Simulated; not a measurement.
# S on Ag (Silver) (100)

Aim: for Ag (Silver), prepare the clean (100) slab, then compare the adsorption sites of S.

Computed with an electronic-structure code (DFT PBE+D3(BJ), scalar-relativistic, plane waves, PAW, unless a step's input says otherwise).

1 further run of the same task is left out (set aside as unsound or not needed).

### 1 The structure to begin with

It takes space group Fm-3m (No. 225, cubic). The conventional cell has a = 4.073 Å, b = 4.073 Å, c = 4.073 Å, α = 90.00°, β = 90.00°, γ = 90.00°. Ag (site symmetry m-3m) has 12 Ag at 2.88 Å as nearest neighbours.

Structure file:

```cif
data_structure
_symmetry_space_group_name_H-M 'P 1'
_symmetry_Int_Tables_number 1
_cell_length_a 2.8803
_cell_length_b 2.8803
_cell_length_c 2.8803
_cell_angle_alpha 60.000
_cell_angle_beta 60.000
_cell_angle_gamma 60.000
_cell_volume 16.90
loop_
_atom_site_label
_atom_site_type_symbol
_atom_site_fract_x
_atom_site_fract_y
_atom_site_fract_z
_atom_site_occupancy
Ag1 Ag 0.00000 0.00000 0.00000 1
```

This cell was relaxed beforehand with the same method: volume 16.90 Å³/atom, gap on the mesh none (metal).

### 2 The slab

Planes are indexed in the bulk's conventional cell (Fm-3m (No. 225)), a = 4.073 Å, b = 4.073 Å, c = 4.073 Å, α = 90.00°, β = 90.00°, γ = 90.00°.

A (100) slab, 6.1 Å thick as cut, with 17 Å of vacuum, in a 2×2 surface cell; its outer planes are Ag (top) and Ag (bottom).

The slab as cut. Layers, bottom to top:

```
plane  atoms per cell  height over the lowest (Å)
    1             Ag4                        0.00
    2             Ag4                        2.04
    3             Ag4                        4.07
    4             Ag4                        6.11
```

### 3 The clean surface, relaxed

input.yaml reads:

```yaml
crystal:
  lattice:
    - [5.760625919, 0.0, 0.0]
    - [0.0, 5.760625919, 0.0]
    - [0.0, 0.0, 23.1100664768]
  atoms:
    - { symbol: Ag, position: [0.25, 0.25, 0.3678050865] }
    - { symbol: Ag, position: [0.25, 0.75, 0.3678050865] }
    - { symbol: Ag, position: [0.75, 0.25, 0.3678050865] }
    - { symbol: Ag, position: [0.75, 0.75, 0.3678050865] }
    - { symbol: Ag, position: [0.5, 0.5, 0.4559350288] }
    - { symbol: Ag, position: [0.5, 0.0, 0.4559350288] }
    - { symbol: Ag, position: [0.0, 0.5, 0.4559350288] }
    - { symbol: Ag, position: [0.0, 0.0, 0.4559350288] }
    - { symbol: Ag, position: [0.75, 0.75, 0.5440649712] }
    - { symbol: Ag, position: [0.75, 0.25, 0.5440649712] }
    - { symbol: Ag, position: [0.25, 0.75, 0.5440649712] }
    - { symbol: Ag, position: [0.25, 0.25, 0.5440649712] }
    - { symbol: Ag, position: [0.0, 0.0, 0.6321949135] }
    - { symbol: Ag, position: [0.0, 0.5, 0.6321949135] }
    - { symbol: Ag, position: [0.5, 0.0, 0.6321949135] }
    - { symbol: Ag, position: [0.5, 0.5, 0.6321949135] }
basis:
  ecutwfc: 420
kpoints:
  mp_grid: { grid: [5, 5, 1] }
hamiltonian:
  xc: pbe
  dispersion: d3bj
scf:
  occupations: { method: gaussian, width: 0.1 }
output:
  forces: true
  eigenvalues: true
  write_density: true
  write_potential: true
  elf: true
  volumetric_format: npy
relax:
  adjacent_minimum: "off"
  f_tol: 0.03
  max_steps: 70
  constraints: [{ sites: [0, 1, 2, 3, 4, 5, 6, 7] }]
efield:
  axis: 3
  dipole_correction: true
```

Command:

```console
$ dft run input.yaml --threads 4 --pin off --max-ram 10240MiB --backend cpu --events-out ev --progress --plain --runs-dir out
```

What it wrote:

```text
Warning: RAYON_NUM_THREADS=4 ignored (pool sized by the plan → 4); use --threads N
Engine: dft, x86_64-unknown-linux-gnu
Pseudopotentials: kind: paw
Pseudopotential: Ag, paw, valence charge 19, recommended cutoff 420 eV (normal), Ag.paw
Functional definition: PBE
  parameter kappa = 0.804
  parameter beta = 0.06672455060314922
  exchange = pbe_x(kappa = kappa, mu = beta*pi^2/3)
  correlation = pbe_c(beta = beta)
Crystal: 16 atoms, lattice volume = 766.903 Å³
Basis set: ecut = 420 eV, 15065 PW (Γ), exchange–correlation on 80×80×320 points (8 copies of the dense FFT grid, shifted against one another)
Bands: 183, of which v1, the nominal top of the filled ones, is band 152 counted from 1 (151 counted from 0)
Symmetry: 32 space group operations
k-points: 6 of 25
Non-local potential: Ag, projectors of the file, l = 0: 3, l = 1: 2, l = 2: 2, l = 3: 1
PAW form: soft (Blöchl's): semilocal exchange-correlation on the pseudo side does not see the compensation charge
PAW one-centre angular grid: Ag, 590 points (default); XC on 64 Gauss nodes
Initial density: superposition of atomic densities (neutral atoms: chi_scale 0, normalization atom), corrected by the library's trained network
Initial wavefunctions: pseudopotential atomic-orbital guess
Functional: x = pbe(κ = 0.804, μ = 0.2195149727645171), c = pbe(β = 0.06672455060314922)
SCF iter   1: F=—  HF=-121452.162825 eV  |F-HF|=—  |Δ(HF+E_count)|=         —  Δρ=1.03e-3  dr2=1.99e-2  ethr=1.77e-3  p=0.000 e·Å  D=3.34e-14 V/Å  ΔV_dip=-0.00 eV  dr2_dipole=2.87e-8  V_vac-E_F(+/−)=4.10/4.10 eV  ⟨swp⟩=6.3  Hψ=4312  notcnv=0  defer=34
efield: sawtooth ramp at fractional position 0.9500 (placed from the atoms, in the widest stretch of the axis that holds none; the zero of the levels goes with the place), width 0.1000; the density the first Hamiltonian is built on has a dipole p = 0.000 e·Å; the dipole correction subtracts the counter field D = 3.34e-14 V/Å, which shifts the + side's vacuum level by -0.00 eV against the − side's; the planar-averaged density in the ramp window peaks in size at 5.4e-6 e/Å³
preconditioner: auto → LDOS  [metal: Δε(μ)=0.075 eV  Ē_g=8.959 eV  σ=0.100 eV  W_gap=0.40  n_scr=156 (ndim 8)  ℏωp=17.8 eV  f_vac=0.595  D(μ)=3.35/eV (n_scr^D=6)  β→1.0]
SCF iter   2: F=—  HF=-121452.188003 eV  |F-HF|=—  |Δ(HF+E_count)|=   2.52e-2  Δρ=1.41e-3  dr2=3.89e-2  ethr=6.53e-6  p=0.000 e·Å  D=5.85e-6 V/Å  ΔV_dip=-0.00 eV  dr2_dipole=3.98e-8  V_vac-E_F(+/−)=4.16/4.16 eV  ⟨swp⟩=3.0  Hψ=2519  notcnv=0  defer=107
SCF iter   3: F=—  HF=-121452.181763 eV  |F-HF|=—  |Δ(HF+E_count)|=   6.24e-3  Δρ=4.84e-4  dr2=2.88e-3  ethr=6.53e-6  p=0.000 e·Å  D=4.02e-6 V/Å  ΔV_dip=-0.00 eV  dr2_dipole=9.35e-9  V_vac-E_F(+/−)=4.16/4.16 eV  ⟨swp⟩=2.2  Hψ=1499  notcnv=0  defer=107
SCF iter   4: F=—  HF=-121452.181167 eV  |F-HF|=—  |Δ(HF+E_count)|=   5.95e-4  Δρ=8.42e-5  dr2=1.07e-4  ethr=9.47e-7  p=0.000 e·Å  D=2.29e-6 V/Å  ΔV_dip=-0.00 eV  dr2_dipole=3.18e-12  V_vac-E_F(+/−)=4.16/4.16 eV  ⟨swp⟩=2.0  Hψ=1498  notcnv=0  defer=107
iter 5 did not close the SCF: its close was put off for the readings that it lacked (scf_convergence_deferred on its scf_iter line)
SCF iter   5: F=-121452.181149 eV  HF=-121452.181152 eV  |F-HF|=2.75e-6  |Δ(HF+E_count)|=   1.59e-5  Δρ=3.16e-5  dr2=9.95e-6  ethr=3.52e-8  p=0.000 e·Å  D=1.38e-6 V/Å  ΔV_dip=-0.00 eV  dr2_dipole=9.09e-11  V_vac-E_F(+/−)=4.16/4.16 eV  ⟨swp⟩=3.2  Hψ=1963  notcnv=0  defer=106
SCF iter   6: F=-121452.181152 eV  HF=-121452.181153 eV  |F-HF|=1.36e-6  |Δ(HF+E_count)|=   1.47e-6  Δρ=1.78e-5  dr2=2.47e-6  ethr=3.27e-9  p=0.000 e·Å  D=7.33e-7 V/Å  ΔV_dip=-0.00 eV  dr2_dipole=8.44e-12  V_vac-E_F(+/−)=4.17/4.17 eV  ⟨swp⟩=18.8  Hψ=9869  notcnv=0
SCF 1 converged in 6 iterations: F = -121452.181152 eV  dr2 = 2.47e-6
relax step   1: F+E_penalty+E_count = -121452.18115161 eV  Δ(F+E_penalty+E_count) = +0.000e0 eV  max|allowed force component| = 6.895e-2 eV/Å  Δτ_max = 0.0000 Å  (6 SCF iters, dr2 threshold 2.25e-5 eV, accepted)
[... 14 lines left out ...]
relax step   2: F+E_penalty+E_count = -121452.18258723 eV  Δ(F+E_penalty+E_count) = -1.436e-3 eV  max|allowed force component| = 5.759e-2 eV/Å  Δτ_max = 0.0490 Å  (8 SCF iters, accepted)
[... 10 lines left out ...]
relax step   3: F+E_penalty+E_count = -121452.18526014 eV  Δ(F+E_penalty+E_count) = -2.673e-3 eV  max|allowed force component| = 2.334e-3 eV/Å  Δτ_max = 0.0225 Å  (7 SCF iters, accepted)
WARN: The input density's exchange-correlation potential varies sharply where the density is thin. Do not read a vacuum level from v_tot or v_xc, or from such a field of the output density. On a cell that repeats whose density bears no net charge and no dipole along the vacuum's axis use v_es (v_loc + v_h of the components); under efield.dipole_correction with no amplitude use v_es + v_field, which holds any external_charges[].barrier, or the levels of the report's work_function block, which leave it out; under a non-zero efield.amplitude the vacuum is tilted and has no level; on a cell that repeats and bears such a dipole with no correction it is tilted too, and efield.dipole_correction with no amplitude gives each side of its ramp a level where efield: is served; in a cell that repeats whose density bears a net charge (total_charge, or a fill off its count) it is curved and has none; of a slab under crystal.periodic whose density bears no net charge use v_es, which has a level on each side, short of where the two are joined; of another it falls or rises all the way out and has none; of a slab beside external_charges read slab_vacuum_level instead, which it has where they leave it neutral. The grid or the basis barely resolves most such structure, and the values can differ between equally converged runs; as a rule a tighter scf.convergence.dr2_threshold does not remove it. Where the density itself ripples (under the LDA too) a higher basis.ecutwfc lessens it. The files hold the spikes' plane waves up to the density's cutoff. Files: v_tot and the like, and their columns of v_z.tsv (output.write_potential); v_xc and the like, and their columns of v_comp_z.tsv (output.write_potential_components); where files of the output density stand in their place, no point of their own thin density is over the threshold below, and this is of outcome.potential() and, of a run that writes arrays (npy), the arrays of these names. Measured: with its Gaussian average of σ = 0.25 Å subtracted twice, the exchange-correlation potential is over 0.1 eV at 4 of the grid points where the equally averaged density (valence and model cores) is under 1e-3 e/Å³, and 0.125 eV at the most among them, at an averaged density of 1.4e-8 e/Å³. See output.write_potential in the manual, Limitations
SCF converged after 7 iterations
Free energy (F): -121452.185260 eV
Harris-Foulkes:  -121452.185260 eV  (|F-HF|=8.05e-8)
Internal energy: -121452.168553 eV  (E = F + TS)
E sigma→0 (E₀):  -121452.176907 eV
Entropy (-TS):   -0.016707 eV (-1.044 meV/atom)
Fermi energy:    3.567944 eV
Dipole field:    D = 0.000080 V/Å  (p = 0.000338 e·Å, saw-weighted, corrected)
Work function:   Φ+ = 4.1699 eV   Φ− = 4.1717 eV
Levels:          The Fermi level and band energies are counted from a zero that moves with the ramp; work functions are not
--- Per-component energies (eV) ---
  E_band       = -7932.573719
  E_kinetic    = 8438.959930
  E_local      = -449867.254224  (includes V_loc(G=0)·N_el)
  E_nonlocal   = 1284.247148
  E_hartree    = 221278.394095
  E_xc         = -2952.763888
  E_vxc        = -3750.862785  (∫ρ·V_xc dr)
  E_paw        = -62437.919541  (= ΣΔE_a)
  E_vpaw       = -6594.407584  (= ΣTr[D̂ρ^β])
  E_aug_tail   = 0.005176  (compensation charges beyond the density's cutoff)
  E_efield     = 0.000000  (sawtooth field / dipole correction)
  E_vefield    = -0.000299  (∫n·V_field dr)
  E_ewald      = 162811.012816
  E_disp       = -6.850064  (pairwise vdW)
  E_smearing   = -0.016707  (= −TS)
  E_closure    = -0.000000  (closes the sum)
  Σ components = -121452.185260   (vs F -121452.185260, Δ=0.00e0)
--- Forces (eV/Å), atoms counted from 1 ---
  atom   1  Ag     0.00000000    -0.00000000    -0.01238428
  atom   2  Ag     0.00000000    -0.00000000    -0.01238428
  atom   3  Ag     0.00000000     0.00000000    -0.01238428
  atom   4  Ag    -0.00000000     0.00000000    -0.01238428
  atom   5  Ag     0.00000000    -0.00000000     0.00940183
  atom   6  Ag     0.00000000     0.00000000     0.00940183
  atom   7  Ag     0.00000000    -0.00000000     0.00940183
  atom   8  Ag     0.00000000    -0.00000000     0.00940183
  atom   9  Ag     0.00000000     0.00000000     0.00233427
  atom  10  Ag     0.00000000     0.00000000     0.00233427
  atom  11  Ag     0.00000000    -0.00000000     0.00233427
  atom  12  Ag    -0.00000000    -0.00000000     0.00233427
  atom  13  Ag    -0.00000000     0.00000000     0.00064905
  atom  14  Ag    -0.00000000     0.00000000     0.00064905
  atom  15  Ag    -0.00000000     0.00000000     0.00064905
  atom  16  Ag    -0.00000000     0.00000000     0.00064905
  max |Σ_I F_I| component: 3.48e-6 eV/Å
--- Band table (eV; the first three rows and the last of 6) ---
  k-point 0: bands = ["-88.5317", "-88.5208", "-88.5208", "-88.5206", "-88.5192", "-88.5192", "-88.5148", "-88.5132", "-88.2342", "-88.2320", "-88.2283", "-88.2283", "-88.2261", "-88.2261", "-88.2223", "-88.2201", "-52.0685", "-52.0685", "-52.0675", "-52.0675", "-52.0652", "-52.0652", "-52.0501", "-52.0210", "-52.0210", "-51.9924", "-51.9907", "-51.9894", "-51.9894", "-51.9882", "-51.9882", "-51.9762", "-51.9762", "-51.9750", "-51.9541", "-51.9541", "-51.9525", "-51.9525", "-51.9461", "-51.9461", "-51.7665", "-51.7665", "-51.7644", "-51.7644", "-51.7612", "-51.7612", "-51.7590", "-51.7590", "-51.7036", "-51.7009", "-51.6978", "-51.6978", "-51.6956", "-51.6956", "-51.6936", "-51.6913", "-51.6814", "-51.6814", "-51.6793", "-51.6793", "-51.6754", "-51.6754", "-51.6733", "-51.6733", "-3.8493", "-2.8513", "-2.7390", "-2.7366", "-2.6920", "-2.6834", "-2.6834", "-2.6828", "-2.6828", "-2.5826", "-2.5826", "-2.5135", "-2.2494", "-2.2387", "-2.0775", "-2.0742", "-1.9653", "-1.9653", "-1.9646", "-1.9646", "-1.8066", "-1.8066", "-1.7176", "-1.4447", "-1.4356", "-1.4356", "-1.4353", "-1.4353", "-1.3001", "-1.3001", "-1.2996", "-1.2996", "-1.1546", "-1.1546", "-1.1537", "-1.1537", "-1.1243", "-1.1243", "-0.6955", "-0.6955", "-0.6426", "-0.6426", "-0.6405", "-0.6405", "-0.5853", "-0.5853", "-0.5836", "-0.5836", "-0.5561", "-0.5561", "-0.5003", "-0.4205", "-0.1825", "-0.0311", "-0.0302", "0.0841", "0.0841", "0.0856", "0.0856", "0.0947", "0.1378", "0.1378", "0.2930", "0.2930", "0.2931", "0.2931", "0.2964", "0.2964", "0.3450", "0.3450", "0.4109", "0.4109", "0.4112", "0.4112", "0.4117", "0.4992", "0.5754", "0.5754", "0.7058", "0.7074", "0.7810", "0.9586", "0.9606", "3.0278", "3.0278", "3.0288", "3.0288", "3.2363", "3.6084", "3.6084", "3.6104", "3.6104", "4.7528", "5.9055", "5.9055", "6.3922", "6.3922", "6.3937", "6.3937", "7.5791", "7.6370", "7.8676", "7.8676", "8.7109", "8.9470", "8.9470", "8.9509", "8.9509", "9.5245", "10.2981", "10.2981", "10.3532", "10.3542", "10.6355", "10.6361", "10.9931", "10.9931", "10.9950", "10.9950"]
[... 3 lines left out ...]
--- Relaxed structure (3 steps of the walk, 3 accepted, 0 SCFs on fresh bases) ---
  F+E_penalty+E_count = -121452.18526014 eV   max|allowed force component| = 2.334e-3 eV/Å
  atoms:
    - { symbol: Ag, position: [0.25, 0.25, 0.3678050865] }
    - { symbol: Ag, position: [0.25, 0.7500000000000001, 0.3678050865] }
    - { symbol: Ag, position: [0.7500000000000001, 0.25, 0.3678050865] }
    - { symbol: Ag, position: [0.7500000000000001, 0.7500000000000001, 0.3678050865] }
    - { symbol: Ag, position: [0.5, 0.5, 0.4559350288] }
    - { symbol: Ag, position: [0.5, 0.0, 0.4559350288] }
    - { symbol: Ag, position: [0.0, 0.5, 0.4559350288] }
    - { symbol: Ag, position: [0.0, 0.0, 0.4559350288] }
    - { symbol: Ag, position: [0.7500000000000001, 0.7500000000000001, 0.5450512190482968] }
    - { symbol: Ag, position: [0.7500000000000001, 0.25, 0.5450512190482968] }
    - { symbol: Ag, position: [0.25, 0.7500000000000001, 0.5450512190482968] }
    - { symbol: Ag, position: [0.25, 0.25, 0.5450512190482968] }
    - { symbol: Ag, position: [3.134311007607425e-35, -1.25372440304297e-35, 0.6333403255116591] }
    - { symbol: Ag, position: [-2.0895406717382832e-36, 0.5, 0.6333403255116591] }
    - { symbol: Ag, position: [0.5, -3.0298339740205106e-35, 0.6333403255116591] }
    - { symbol: Ag, position: [0.5, 0.5, 0.6333403255116591] }
```

Wall time 81 s (4 threads of Intel Xeon at 2.70GHz, shared host); peak memory 2.8 GiB.

The steps of the relaxation:

```
step  E - E(step 1) (eV/cell)  largest force component (eV/Å)
   1                   0.0000                          0.0690
   2                  -0.0014                          0.0576
   3                  -0.0041                          0.0023
```

Step 1 is the start.

The cell repeats along c, and a dipole correction in the vacuum removes the field between the copies.

Atoms 1, 2, 3, 4, 5, 6, 7, 8 (counted from 1; the input counts from 0) are held at their places.

Read from this run: work function 4.17 eV.

Plane-averaged electrostatic potential energy of an electron across the slab, counted from the Fermi level:

z (Å), V (eV) and a bar:
```
     2.60       4.17 ##############################
     2.89       4.17 ##############################
     3.47       4.17 ##############################
     3.76       4.17 ##############################
     4.04       4.17 ##############################
     4.33       4.17 ##############################
     4.91       4.17 ##############################
     5.20       4.16 ##############################
     5.49       4.15 ##############################
     5.78       4.13 ##############################
     6.36       4.00 ##############################
     6.64       3.83 #############################
     6.93       3.46 #############################
     7.22       2.69 ###########################
     7.80      -3.16 ###############
     8.09      -7.61 ######
     8.38     -10.24 
     8.96      -7.17 #######
     9.24      -3.20 ###############
     9.53      -1.12 ###################
     9.82      -3.71 ##############
    10.40     -10.36 
    10.69     -10.27 
    10.98      -7.50 ######
    11.27      -3.43 ##############
    11.84      -3.13 ###############
    12.13      -7.20 #######
    12.42     -10.14 #
    12.71     -10.45 
    13.29      -4.01 #############
    13.58      -1.14 ###################
    13.87      -2.86 ################
    14.15      -6.82 #######
    14.73     -10.34 
    15.02      -7.96 #####
    15.31      -3.59 ##############
    15.89       2.58 ###########################
    16.18       3.41 ############################
    16.47       3.80 #############################
    16.75       3.99 ##############################
    17.33       4.13 ##############################
    17.62       4.15 ##############################
    17.91       4.16 ##############################
    18.20       4.16 ##############################
    18.78       4.17 ##############################
    19.07       4.17 ##############################
    19.35       4.17 ##############################
    19.64       4.17 ##############################
    20.22       4.17 ##############################
    20.51       4.17 ##############################
```

Density in a lattice plane of the grid's cell (edges 5.76 and 23.11 Å, at 0.000 of the third edge), which holds Ag.

Ten even steps from ' ' (0.00 e/Å³) to '@' (19.30 e/Å³):
```
            
            
            
            
            
            
**    **    
..    ..    
            
            
@@    @@    
            
            
            
            
            
            
            
            
            
```
Columns run along the first of these edges and rows up along the second, over one cell in 6 and 20 even steps from the bottom left corner. Atoms in the plane (fractional): Ag at (0.50, 0.46), Ag at (0.00, 0.46), Ag at (0.00, 0.63), Ag at (0.50, 0.63).

ELF in the same plane.

Ten even steps from ' ' (0.00) to '@' (0.83):
```
            
            
            
            
            
............
%%----%%----
++::::++::::
............
::::::::::::
@@----@@----
::::::::::::
............
  ....  ....
            
            
            
            
            
            
```
Columns run along the first of these edges and rows up along the second, over one cell in 6 and 20 even steps from the bottom left corner. Atoms in the plane (fractional): Ag at (0.50, 0.46), Ag at (0.00, 0.46), Ag at (0.00, 0.63), Ag at (0.50, 0.63).

Both are smooth fields of the valence electrons: close to the nuclei they are not physical.

(Part 1 of 4 ends here.)
